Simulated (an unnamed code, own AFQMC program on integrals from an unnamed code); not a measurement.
# The chlorine atom (doublet): AFQMC on the coupled-cluster ladder, cc-pVTZ

How near does AFQMC come to the top of the ladder for the chlorine atom (doublet)?

Program: unnamed code, Gaussian basis, and an in-house AFQMC program on its integrals; all values are calculated. Level of theory: cc-pVTZ, frozen cores. These are calculated values, not measurements.

Plan: PBE (unrestricted); r2SCAN (unrestricted); PBE0 (unrestricted); CCSD(T) on UHF; B3LYP (unrestricted); wB97M-V (unrestricted); B2PLYP (unrestricted); CCSDT(Q) on UHF; CCSDTQ on UHF; Phaseless AFQMC, CISD trial on UHF; Phaseless AFQMC, single-determinant trial on UHF; Free-projection AFQMC, CISD trial on UHF.

**1. The atom**

A free atom, in its lowest state of this spin that the program finds.

1 atom, charge 0, spin multiplicity 2.

**2. PBE (unrestricted)**

File in.yaml:

```yaml
crystal:
  periodic: [false, false, false]
  atoms:
    - {symbol: Cl, position_ang: [0.000000, 0.000000, 0.000000]}
basis:
  gaussian: {orbitals: cc-pVTZ}
magnetization: {spin_polarized: true, initial_magnetization: 1}
hamiltonian: {xc: {name: PBE}}
output: {orbitals: {seedname: orbitals}}
```

On the command line:

```sh
$ dft run in.yaml --threads 1 --pin off --events-out ev --progress --plain --max-ram 5632MiB --backend cpu
```

Log:

```text
Functional definition: PBE
  name "PBE"
  cite "Perdew, Burke & Ernzerhof, Phys. Rev. Lett. 77, 3865 (1996) doi:10.1103/PhysRevLett.77.3865"
  parent pbe
  parameter kappa = 0.804
  parameter beta = 0.06672455060314922
  exchange = pbe_x(kappa = kappa, mu = beta*pi^2/3)
  correlation = pbe_c(beta = beta)
273 factors; their error is unknown
mean field evaluation 1: about -12516.1798 eV, gradient 4.9e0 eV
mean field evaluation 2: about -12516.2793 eV, gradient 2.5e0 eV
mean field evaluation 4: about -12516.3073 eV, gradient 5.7e-2 eV
mean field evaluation 8: about -12516.2978 eV, gradient 1.4e-4 eV
mean field evaluation 16: about -12516.2978 eV, gradient 5.3e-6 eV
mean field -12516.29783496 eV, -459.9654615833 hartree, gradient 1.9e-5 eV, S^2 0.752824; 2 other end points of the search recorded, 0 dependent functions left out
reference -12516.29785579 eV, -459.9654623488 hartree; 9, 8 occupied and 25, 26 virtual orbitals, 273 factors
Total energy: -12516.29785579 eV, -459.9654623488 hartree
```

Run time: 0.4 s. Hardware: 1 thread of AMD EPYC 7R13 (Zen 3), shared host.

From the report: ⟨S²⟩ of the determinant 0.753 (pure doublet: 0.75).

**3. r2SCAN (unrestricted)**

Edit in.yaml of step 2 so:

```diff
@@ -7,3 +7,2 @@
 magnetization: {spin_polarized: true, initial_magnetization: 1}
-hamiltonian: {xc: {name: PBE}}
-output: {orbitals: {seedname: orbitals}}
+hamiltonian: {xc: {name: r2SCAN}}
```

The command is unchanged.

Log:

```text
Functional definition: r2SCAN
  name "r2SCAN"
  cite "Furness, Kaplan, Ning, Perdew & Sun, J. Phys. Chem. Lett. 11, 8208 (2020) doi:10.1021/acs.jpclett.0c02405"
  cite "Furness, Kaplan, Ning, Perdew & Sun, J. Phys. Chem. Lett. 11, 9248 (2020) doi:10.1021/acs.jpclett.0c03077"
  parent r2scan
  parameter k0 = 0.174
  parameter k1 = 0.065
  parameter a1 = 4.9479
  exchange = r2scan_x(k0 = k0, k1 = k1, a1 = a1)
  correlation = r2scan_c
273 factors; their error is unknown
mean field evaluation 1: about -12520.4759 eV, gradient 4.9e0 eV
mean field evaluation 2: about -12520.6012 eV, gradient 1.8e0 eV
mean field evaluation 4: about -12520.6151 eV, gradient 6.5e-2 eV
mean field evaluation 8: about -12520.6069 eV, gradient 1.5e-3 eV
mean field evaluation 16: about -12520.6068 eV, gradient 9.7e-2 eV
mean field -12520.60685299 eV, -460.1238150751 hartree, gradient 2.1e-5 eV, S^2 0.755417; 1 other end points of the search recorded, 0 dependent functions left out
reference -12520.60685833 eV, -460.1238152714 hartree; 9, 8 occupied and 25, 26 virtual orbitals, 273 factors
Total energy: -12520.60685833 eV, -460.1238152714 hartree
```

Run time: 0.76 s. Hardware: 1 thread of AMD EPYC 7R13 (Zen 3), shared host.

From the report: ⟨S²⟩ of the determinant 0.755 (pure doublet: 0.75).

**4. PBE0 (unrestricted)**

Edit in.yaml of step 3 so:

```diff
@@ -7,2 +7,3 @@
 magnetization: {spin_polarized: true, initial_magnetization: 1}
-hamiltonian: {xc: {name: r2SCAN}}
+hamiltonian: {xc: {name: PBE0}}
+output: {orbitals: {seedname: orbitals}}
```

Launched as before.

Log:

```text
Functional definition: PBE0
  name "PBE0"
  cite "Adamo & Barone, J. Chem. Phys. 110, 6158 (1999) doi:10.1063/1.478522"
  cite "Perdew, Burke & Ernzerhof, Phys. Rev. Lett. 77, 3865 (1996) doi:10.1103/PhysRevLett.77.3865"
  parent pbe
  parameter a = 0.25
  parameter kappa = 0.804
  parameter beta = 0.06672455060314922
  exchange = (1 - a)*pbe_x(kappa = kappa, mu = beta*pi^2/3) + a*exact_x
  correlation = pbe_c(beta = beta)
196 factors; integrals over basis functions are off by at most 1.5e-4 eV
mean field evaluation 1: about -12517.2667 eV, gradient 4.5e0 eV
mean field evaluation 2: about -12517.3694 eV, gradient 1.2e0 eV
mean field evaluation 4: about -12517.3776 eV, gradient 5.6e-1 eV
mean field evaluation 8: about -12517.3788 eV, gradient 6.5e-4 eV
mean field -12517.37883286 eV, -460.0051875236 hartree, gradient 7.7e-6 eV, S^2 0.753874; 0 other end points of the search recorded, 0 dependent functions left out
reference -12517.37884851 eV, -460.0051880985 hartree; 9, 8 occupied and 25, 26 virtual orbitals, 196 factors
Total energy: -12517.37884851 eV, -460.0051880985 hartree
```

It took 0.28 s on 1 thread of AMD EPYC 7R13 (Zen 3), shared host.

From the report: ⟨S²⟩ of the determinant 0.754 (pure doublet: 0.75).

**5. CCSD(T) on UHF**

Edit in.yaml of step 4 so:

```diff
@@ -7,3 +7,2 @@
 magnetization: {spin_polarized: true, initial_magnetization: 1}
-hamiltonian: {xc: {name: PBE0}}
-output: {orbitals: {seedname: orbitals}}
+correlation: {method: ccsd_t, electrons: outside_noble_gas, hamiltonian_folder: ham}
```

On the command line:

```sh
$ dft run in.yaml --threads 1 --pin off --events-out ev --progress --plain --max-ram 16896MiB --backend cuda --devices 0, --max-vram 18GiB
```

Log, cut to the lines that bear on the results:

```text
Functional definition: HF
  name "HF"
  cite "Fock, Z. Phys. 61, 126 (1930) doi:10.1007/BF01340294"
  parent pbe
[...]
196 factors; integrals over basis functions are off by at most 1.5e-4 eV
[...]
mean field -12503.23561632 eV, -459.4854339022 hartree, gradient 3.9e-6 eV, S^2 0.759299; 4 other end points of the search recorded, 0 dependent functions left out
5 core orbitals not correlated: weight in the atoms' cores, before any rotation towards them, 1.000 or more for the frozen orbitals, at most 0.000 for the correlated occupied ones
reference -12503.23561632 eV, -459.4854339022 hartree; 4, 3 occupied and 25, 26 virtual orbitals, 196 factors
second order -4.29743940 eV of doubles, -0.00000000 eV of singles
cycle   1  -4.78249316 eV  change   -4.9e-1 eV  update   3.8e-2
[...]
cycle   7  -4.92110344 eV  change    1.8e-7 eV  update   7.2e-6
perturbative correction -0.15039646 eV, -0.0055269678 hartree
Total energy: -12508.30711621 eV, -459.6718080858 hartree
```

Wall time 1.7 s (1 × NVIDIA H100 80GB HBM3 with 1 thread of AMD EPYC 7R13 (Zen 3), shared host).

From the report: ⟨S²⟩ of the determinant 0.759 (pure doublet: 0.75); correlation -5.0715 eV; T1 0.007; largest double amplitude 0.05.

This run also writes the integrals to the folder ham.

**6. B3LYP (unrestricted)**

Edit in.yaml of step 5 so:

```diff
@@ -7,2 +7,2 @@
 magnetization: {spin_polarized: true, initial_magnetization: 1}
-correlation: {method: ccsd_t, electrons: outside_noble_gas, hamiltonian_folder: ham}
+hamiltonian: {xc: {name: B3LYP}}
```

On the command line:

```sh
$ dft run in.yaml --threads 1 --pin off --events-out ev --progress --plain --max-ram 5632MiB --backend cpu
```

Log:

```text
Functional definition: B3LYP
  name "B3LYP"
  cite "Stephens, Devlin, Chabalowski & Frisch, J. Phys. Chem. 98, 11623 (1994) doi:10.1021/j100096a001"
  cite "Becke, Phys. Rev. A 38, 3098 (1988) doi:10.1103/PhysRevA.38.3098"
  cite "Lee, Yang & Parr, Phys. Rev. B 37, 785 (1988) doi:10.1103/PhysRevB.37.785"
  cite "Vosko, Wilk & Nusair, Can. J. Phys. 58, 1200 (1980) doi:10.1139/p80-159"
  parameter a0 = 0.2
  parameter ax = 0.72
  parameter ac = 0.81
  exchange = (1 - a0 - ax)*slater_x + ax*b88_x + a0*exact_x
  correlation = (1 - ac)*vwn_rpa_c + ac*lyp_c
288 factors; their error is unknown
mean field evaluation 1: about -12521.8291 eV, gradient 4.4e0 eV
mean field evaluation 2: about -12521.9198 eV, gradient 1.5e0 eV
mean field evaluation 4: about -12521.9304 eV, gradient 5.5e-2 eV
mean field evaluation 8: about -12521.9903 eV, gradient 2.0e-3 eV
mean field -12521.99027025 eV, -460.1746547218 hartree, gradient 7.1e-6 eV, S^2 0.752988; 0 other end points of the search recorded, 0 dependent functions left out
reference -12521.99042390 eV, -460.1746603682 hartree; 9, 8 occupied and 25, 26 virtual orbitals, 288 factors
Total energy: -12521.99042390 eV, -460.1746603682 hartree
```

It took 0.24 s on 1 thread of AMD EPYC 7R13 (Zen 3), shared host.

From the report: ⟨S²⟩ of the determinant 0.753 (pure doublet: 0.75).

**7. wB97M-V (unrestricted)**

Edit in.yaml of step 6 so:

```diff
@@ -7,2 +7,3 @@
 magnetization: {spin_polarized: true, initial_magnetization: 1}
-hamiltonian: {xc: {name: B3LYP}}
+hamiltonian: {xc: {name: wB97M-V}}
+output: {orbitals: {seedname: orbitals}}
```

Same command.

Log, cut to the lines that bear on the results:

```text
Functional definition: wB97M-V
  name "wB97M-V"
  cite "Mardirossian & Head-Gordon, J. Chem. Phys. 144, 214110 (2016) doi:10.1063/1.4952647"
  cite "Becke, J. Chem. Phys. 107, 8554 (1997) doi:10.1063/1.475007"
  cite "Vydrov & Van Voorhis, J. Chem. Phys. 133, 244103 (2010) doi:10.1063/1.3521275"
  # Of w^i u^j: cxij and so on, Table III.
[...]
  gx(w, u) = 1 - cx + cx01*u + cx10*w
  gss(w, u) = css00 + css04*u^4 + css10*w + css20*w^2 + css43*w^4*u^3
  gos(w, u) = cos00 + cos10*w + (cos20 + cos21*u)*w^2 + (cos60 + cos61*u)*w^6
[...]
      + integral(e_c_pw_mod_opposite_spin*gos(b97_w_opposite, b97_u_opposite)) + vv10(b, c)
276 factors; their error is unknown
40 factors; integrals over basis functions are off by at most 9.9e-5 eV
[...]
mean field -12520.87109583 eV, -460.1335258205 hartree, gradient 3.4e-5 eV, S^2 0.752036; 0 other end points of the search recorded, 0 dependent functions left out
reference -12520.87111649 eV, -460.1335265798 hartree; 9, 8 occupied and 25, 26 virtual orbitals, 276 factors
Total energy: -12520.87111649 eV, -460.1335265798 hartree
```

It took 0.68 s on 1 thread of AMD EPYC 7R13 (Zen 3), shared host.

From the report: ⟨S²⟩ of the determinant 0.752 (pure doublet: 0.75).

**8. B2PLYP (unrestricted)**

File in.yaml:

```yaml
crystal:
  periodic: [false, false, false]
  atoms:
    - {symbol: Cl, position_ang: [0.000000, 0.000000, 0.000000]}
basis:
  gaussian: {orbitals: cc-pVTZ}
magnetization: {spin_polarized: true, initial_magnetization: 1}
hamiltonian: {xc: {name: B2PLYP}}
correlation: {electrons: outside_noble_gas}
```

Launched as before.

Log, cut to the lines that bear on the results:

```text
Functional definition: B2PLYP
  name "B2PLYP"
  cite "Grimme, J. Chem. Phys. 124, 034108 (2006) doi:10.1063/1.2148954"
  cite "Becke, Phys. Rev. A 38, 3098 (1988) doi:10.1103/PhysRevA.38.3098"
  cite "Lee, Yang & Parr, Phys. Rev. B 37, 785 (1988) doi:10.1103/PhysRevB.37.785"
[...]
196 factors; integrals over basis functions are off by at most 1.5e-4 eV
[...]
mean field -12516.64995816 eV, -459.9784018724 hartree, gradient 2.7e-6 eV, S^2 0.755023; 0 other end points of the search recorded, 0 dependent functions left out
5 core orbitals not correlated: weight in the atoms' cores, before any rotation towards them, 1.000 or more for the frozen orbitals, at most 0.000 for the correlated occupied ones
reference -12516.65005627 eV, -459.9784054778 hartree; 4, 3 occupied and 25, 26 virtual orbitals, 196 factors
second order -5.20183091 eV of doubles, -0.00000000 eV of singles
Total energy: -12518.05455062 eV, -460.0300196930 hartree
```

Wall time 0.33 s (1 thread of AMD EPYC 7R13 (Zen 3), shared host).

From the report: ⟨S²⟩ of the determinant 0.755 (pure doublet: 0.75).

**9. CCSDT(Q) on UHF**

Edit in.yaml of step 8 so:

```diff
@@ -7,3 +7,2 @@
 magnetization: {spin_polarized: true, initial_magnetization: 1}
-hamiltonian: {xc: {name: B2PLYP}}
-correlation: {electrons: outside_noble_gas}
+correlation: {method: ccsdt_q, electrons: outside_noble_gas}
```

On the command line:

```sh
$ dft run in.yaml --threads 1 --pin off --events-out ev --progress --plain --max-ram 16896MiB --backend cuda --devices 0, --max-vram 18GiB
```

Log, cut to the lines that bear on the results:

```text
Functional definition: HF
  name "HF"
  cite "Fock, Z. Phys. 61, 126 (1930) doi:10.1007/BF01340294"
  parent pbe
[...]
308 factors; integrals over basis functions are off by at most 3.6e-8 eV
[...]
mean field -12503.23561670 eV, -459.4854339161 hartree, gradient 3.9e-6 eV, S^2 0.759299; 4 other end points of the search recorded, 0 dependent functions left out
5 core orbitals not correlated: weight in the atoms' cores, before any rotation towards them, 1.000 or more for the frozen orbitals, at most 0.000 for the correlated occupied ones
reference -12503.23561670 eV, -459.4854339161 hartree; 4, 3 occupied and 25, 26 virtual orbitals, 308 factors
second order -4.29745688 eV of doubles, -0.00000000 eV of singles
cycle   1  -4.78250348 eV  change   -4.9e-1 eV  update   4.7e-2
[...]
cycle  11  -5.08862088 eV  change   -1.7e-7 eV  update   1.9e-7
perturbative correction -0.00411711 eV, -0.0001513011 hartree
Total energy: -12508.32835468 eV, -459.6725885852 hartree
```

Wall time 1.9 s (1 × NVIDIA H100 80GB HBM3 with 1 thread of AMD EPYC 7R13 (Zen 3), shared host).

From the report: ⟨S²⟩ of the determinant 0.759 (pure doublet: 0.75); correlation -5.0927 eV; T1 0.007; largest double amplitude 0.06.

(Part 1 of 2 ends here.)
